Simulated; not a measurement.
# CH₅BrGe: one molecule under many settings, part 2 of 2

Gaussian basis; the settings change from run to run.

**7. PBE/def2-TZVP**

Options: multiplicity 3, a point charge of 1.00 e beside it.

in.yaml

```yaml
crystal:
  periodic: [false, false, false]
  atoms:
    - {symbol: C, position_ang: [-0.618556, 0.789362, -0.358726]}
    - {symbol: Ge, position_ang: [0.446502, -0.762611, 0.115246]}
    - {symbol: Br, position_ang: [1.666829, -0.228992, 2.014374]}
    - {symbol: H, position_ang: [0.034178, 1.638901, -0.558645]}
    - {symbol: H, position_ang: [-1.290284, 1.041535, 0.461600]}
    - {symbol: H, position_ang: [-1.209218, 0.574283, -1.251441]}
    - {symbol: H, position_ang: [1.474777, -1.128974, -0.964924]}
    - {symbol: H, position_ang: [-0.412028, -1.980505, 0.486717]}
basis:
  gaussian: {orbitals: def2-TZVP, point_charges: [{charge: 1.00, position_ang: [4.614, -0.723, 0.567]}]}
magnetization: {spin_polarized: true, initial_magnetization: 2}
hamiltonian: {xc: {name: PBE}}
```

Command:

```console
$ dft run in.yaml --threads 4 --pin off --events-out ev --progress --plain --max-ram 10444MiB
```

Log:

```text
Functional definition: PBE
  name "PBE"
  cite "Perdew, Burke & Ernzerhof, Phys. Rev. Lett. 77, 3865 (1996) doi:10.1103/PhysRevLett.77.3865"
  parent pbe
  parameter kappa = 0.804
  parameter beta = 0.06672455060314922
  exchange = pbe_x(kappa = kappa, mu = beta*pi^2/3)
  correlation = pbe_c(beta = beta)
1134 factors; their error is unknown
mean field evaluation 1: about -127647.9691 eV, gradient 4.8e1 eV
mean field evaluation 2: about -127619.0705 eV, gradient 7.6e1 eV
mean field evaluation 4: about -127656.2877 eV, gradient 1.9e1 eV
mean field evaluation 8: about -127658.8346 eV, gradient 2.4e-1 eV
mean field evaluation 16: about -127658.7960 eV, gradient 6.6e-3 eV
mean field evaluation 32: about -127658.0272 eV, gradient 7.4e0 eV
mean field evaluation 64: about -127658.6820 eV, gradient 3.7e0 eV
mean field -127658.79600529 eV, -4691.3742229546 hartree, gradient 4.4e-6 eV, S^2 2.002464; 6 other end points of the search recorded, 0 dependent functions left out
reference -127658.79604278 eV, -4691.3742243325 hartree; 40, 38 occupied and 117, 119 virtual orbitals, 1134 factors
Total energy: -127658.79604278 eV, -4691.3742243325 hartree
```

Wall time 6.5 s (4 threads of Arm Neoverse V2, shared host); peak memory 0.31 GiB.

⟨S²⟩ 2.002.

**8. B2PLYP/pcseg-2**

This run has atoms shaken by 0.08 Å, finite nuclei, the search for lower states set to off.

in.yaml

```yaml
crystal:
  periodic: [false, false, false]
  atoms:
    - {symbol: C, position_ang: [-0.567214, 0.737710, -0.250202]}
    - {symbol: Ge, position_ang: [0.546676, -0.548360, 0.225418]}
    - {symbol: Br, position_ang: [1.689252, -0.321722, 1.991982]}
    - {symbol: H, position_ang: [-0.034964, 1.691310, -0.513260]}
    - {symbol: H, position_ang: [-1.334202, 1.100631, 0.525241]}
    - {symbol: H, position_ang: [-1.170688, 0.575688, -1.287146]}
    - {symbol: H, position_ang: [1.392911, -1.166662, -0.962490]}
    - {symbol: H, position_ang: [-0.371798, -1.938637, 0.420318]}
basis:
  gaussian: {orbitals: pcseg-2, nuclear_model: gaussian}
hamiltonian: {xc: {name: B2PLYP}}
scf: {lower_state_search: off}
```

Launched as before.

Log, cut to the lines that bear on the results:

```text
Functional definition: B2PLYP
  name "B2PLYP"
  cite "Grimme, J. Chem. Phys. 124, 034108 (2006) doi:10.1063/1.2148954"
  cite "Becke, Phys. Rev. A 38, 3098 (1988) doi:10.1103/PhysRevA.38.3098"
  cite "Lee, Yang & Parr, Phys. Rev. B 37, 785 (1988) doi:10.1103/PhysRevB.37.785"
[...]
1130 factors; integrals over basis functions are off by at most 8.9e-4 eV
[...]
mean field -127656.69289665 eV, -4691.2969351377 hartree, gradient 2.0e-6 eV, S^2 0.000000; 0 other end points of the search recorded, 0 dependent functions left out
19 core orbitals not correlated: weight in the atoms' cores, before any rotation towards them, 1.000 or more for the frozen orbitals, at most 0.000 for the correlated occupied ones
reference -127656.69307169 eV, -4691.2969415701 hartree; 20, 20 occupied and 147, 147 virtual orbitals, 1130 factors
second order -20.06327587 eV of doubles, -0.00000000 eV of singles
Total energy: -127662.11015617 eV, -4691.4960157530 hartree
Checks for a lower state left out: stability, starts, cluster_reference, orbital_swaps, neighbouring_geometries, increment
```

It took 2.1 s on 4 threads of Arm Neoverse V2, shared host; peak memory 0.39 GiB.

**9. B97M-V/aug-pcseg-2**

Options: charge -1, multiplicity 2, atoms shaken by 0.15 Å.

in.yaml

```yaml
crystal:
  periodic: [false, false, false]
  atoms:
    - {symbol: C, position_ang: [-0.568139, 0.930979, -0.267587]}
    - {symbol: Ge, position_ang: [0.517148, -0.818349, 0.126319]}
    - {symbol: Br, position_ang: [1.619970, -0.159748, 1.956973]}
    - {symbol: H, position_ang: [0.108783, 1.828635, -0.643033]}
    - {symbol: H, position_ang: [-1.106843, 0.861138, 0.550646]}
    - {symbol: H, position_ang: [-1.318839, 0.517426, -1.369317]}
    - {symbol: H, position_ang: [1.616223, -1.081388, -1.111474]}
    - {symbol: H, position_ang: [-0.263326, -2.145781, 0.738167]}
basis:
  gaussian: {orbitals: aug-pcseg-2}
total_charge: -1
magnetization: {spin_polarized: true, initial_magnetization: 1}
hamiltonian: {xc: {name: B97M-V}}
output: {forces: true}
```

Launched as before.

Log, cut to the lines that bear on the results:

```text
Functional definition: B97M-V
  name "B97M-V"
  cite "Mardirossian & Head-Gordon, J. Chem. Phys. 142, 074111 (2015) doi:10.1063/1.4907719"
  cite "Becke, J. Chem. Phys. 107, 8554 (1997) doi:10.1063/1.475007"
  cite "Vydrov & Van Voorhis, J. Chem. Phys. 133, 244103 (2010) doi:10.1063/1.3521275"
  # Of w^i u^j: cxij and so on, Table III.
[...]
  gx(w, u) = cx00 + cx01*u + cx02*u^2 + (cx10 + cx11*u)*w
  gss(w, u) = css00 + css02*u^2 + css10*w + (css32*w^3 + css42*w^4)*u^2
  gos(w, u) = cos00 + cos01*u + cos03*u^3 + cos10*w + cos32*w^3*u^2
[...]
      + integral(e_c_pw_mod_opposite_spin*gos(b97_w_opposite, b97_u_opposite)) + vv10(b, c)
1370 factors; their error is unknown
[...]
mean field -127660.97526721 eV, -4691.4543093532 hartree, gradient 1.6e-5 eV, S^2 0.752286; 10 other end points of the search recorded, 0 dependent functions left out
[...]
reference -127660.97533006 eV, -4691.4543116629 hartree; 40, 39 occupied and 239, 240 virtual orbitals, 1370 factors
Total energy: -127660.97533006 eV, -4691.4543116629 hartree
Atom 0 at    -0.568139     0.930979    -0.267587 Å, force     2.611838    -2.031290    -7.948266 eV/Å
Atom 1 at     0.517148    -0.818349     0.126319 Å, force    -0.539507     0.144523    -2.107766 eV/Å
Atom 2 at     1.619970    -0.159748     1.956973 Å, force     1.154124     0.457121     1.531704 eV/Å
Atom 3 at     0.108783     1.828635    -0.643033 Å, force    -1.634613    -2.029855     1.380583 eV/Å
Atom 4 at    -1.106843     0.861138     0.550646 Å, force    -2.940632     1.048306     3.773565 eV/Å
Atom 5 at    -1.318839     0.517426    -1.369317 Å, force     1.937940     1.370759     3.214493 eV/Å
Atom 6 at     1.616223    -1.081388    -1.111474 Å, force    -0.846787     0.014103     0.958242 eV/Å
Atom 7 at    -0.263326    -2.145781     0.738167 Å, force     0.257637     1.026333    -0.802554 eV/Å
Dipole moment:     0.611023     0.015709     0.904265 e Å
```

Wall time 3.4 min (4 threads of Arm Neoverse V2, shared host); peak memory 1.5 GiB.

Largest force 8.609 eV/Å, ⟨S²⟩ 0.752.

**10. CAM-B3LYP/cc-pVDZ**

This run has atoms shaken by 0.15 Å, D3(BJ) dispersion, relativity set to none.

in.yaml

```yaml
crystal:
  periodic: [false, false, false]
  atoms:
    - {symbol: C, position_ang: [-0.702126, 0.617979, -0.442030]}
    - {symbol: Ge, position_ang: [0.323498, -0.775254, 0.396246]}
    - {symbol: Br, position_ang: [1.764170, -0.236548, 1.985976]}
    - {symbol: H, position_ang: [0.057040, 1.586318, -0.522027]}
    - {symbol: H, position_ang: [-1.242045, 0.825488, 0.423178]}
    - {symbol: H, position_ang: [-1.428627, 0.744022, -1.200605]}
    - {symbol: H, position_ang: [1.615116, -1.137219, -1.095678]}
    - {symbol: H, position_ang: [-0.243161, -2.012793, 0.379795]}
basis:
  gaussian: {orbitals: cc-pVDZ}
hamiltonian: {xc: {name: CAM-B3LYP}, dispersion: d3bj, pseudopotentials: {relativity: none}}
output: {forces: true}
```

Launched as before.

Log, cut to the lines that bear on the results:

```text
Functional definition: CAM-B3LYP
  name "CAM-B3LYP"
  cite "Yanai, Tew & Handy, Chem. Phys. Lett. 393, 51 (2004) doi:10.1016/j.cplett.2004.06.011"
  cite "Iikura, Tsuneda, Yanai & Hirao, J. Chem. Phys. 115, 3540 (2001) doi:10.1063/1.1383587"
  cite "Becke, Phys. Rev. A 38, 3098 (1988) doi:10.1103/PhysRevA.38.3098"
  cite "Lee, Yang & Parr, Phys. Rev. B 37, 785 (1988) doi:10.1103/PhysRevB.37.785"
  cite "Vosko, Wilk & Nusair, Can. J. Phys. 58, 1200 (1980) doi:10.1139/p80-159"
[...]
  # Exact exchange under (alpha + beta erf(omega r))/r, Becke's under what is left of 1/r.
[...]
987 factors; integrals over basis functions are off by at most 1.3e-3 eV
290 factors; integrals over basis functions are off by at most 1.2e-5 eV
[...]
mean field -127685.86942878 eV, -4692.3691529168 hartree, gradient 3.6e-5 eV, S^2 0.000000; 0 other end points of the search recorded, 0 dependent functions left out
[...]
reference -127685.86954637 eV, -4692.3691572382 hartree; 39, 39 occupied and 54, 54 virtual orbitals, 987 factors
Total energy: -127686.02481930 eV, -4692.3748634133 hartree
Atom 0 at    -0.702126     0.617979    -0.442030 Å, force     3.619031     3.273035     1.048290 eV/Å
Atom 1 at     0.323498    -0.775254     0.396246 Å, force     3.744732     1.734194    -5.980892 eV/Å
Atom 2 at     1.764170    -0.236548     1.985976 Å, force     0.424323     0.545898     1.349595 eV/Å
Atom 3 at     0.057040     1.586318    -0.522027 Å, force    -1.812438    -2.407191     0.101902 eV/Å
Atom 4 at    -1.242045     0.825488     0.423178 Å, force    -1.705268     1.323282     2.077772 eV/Å
Atom 5 at    -1.428627     0.744022    -1.200605 Å, force    -0.568453    -1.026077    -1.610956 eV/Å
Atom 6 at     1.615116    -1.137219    -1.095678 Å, force    -1.697739     0.400248     2.168193 eV/Å
Atom 7 at    -0.243161    -2.012793     0.379795 Å, force    -2.004188    -3.843389     0.846096 eV/Å
Dipole moment:    -0.493029     0.138619     0.156400 e Å
```

It took 1.8 s on 4 threads of Arm Neoverse V2, shared host; peak memory 0.25 GiB.

Largest force 7.266 eV/Å, dipole 2.57 D.

**11. The runs in one table**

```
             level  charge  multiplicity               geometry  functions  energy (eV)     time
 B2GP-PLYP/cc-pVTZ       0             1                relaxed        186  -127656.897     16 s
     wB97X-V/6-31G       0             1                 scaled         77  -127650.639     15 s
    B3LYP5/pcseg-2       0             3                 scaled        186  -127673.223     45 s
r2SCAN/aug-cc-pVDZ       0             1                 scaled        140  -127675.776     13 s
     HSE06/cc-pVDZ       0             1                 scaled         93  -127664.687    2.1 s
     PBE/def2-TZVP       0             3  relaxed, point charge        157  -127658.796    6.5 s
    B2PLYP/pcseg-2       0             1                 shaken        186  -127662.110    2.1 s
B97M-V/aug-pcseg-2      -1             2                 shaken        279  -127660.975  3.4 min
 CAM-B3LYP/cc-pVDZ       0             1                 shaken         93  -127686.025    1.8 s
```

**12. What came out**

This closing draws on all 2 parts.

| quantity | value |
| --- | --- |
| runs | 9 |
| quickest | CAM-B3LYP/cc-pVDZ, 1.8 s |
| slowest | B97M-V/aug-pcseg-2, 3.4 min |

What this shows: The runs differ in state or geometry as well as level, so their energies can't be set against each other. B97M-V/aug-pcseg-2 took 118 times as long as CAM-B3LYP/cc-pVDZ. The jobs differ in tasks and options as well as level. At the PBE0-D4/def2-TZVP geometry and in the same state, runs without warnings or point charges leave forces up to 0.20 eV/Å (B2GP-PLYP/cc-pVTZ), against 7.3 eV/Å where the atoms were moved.
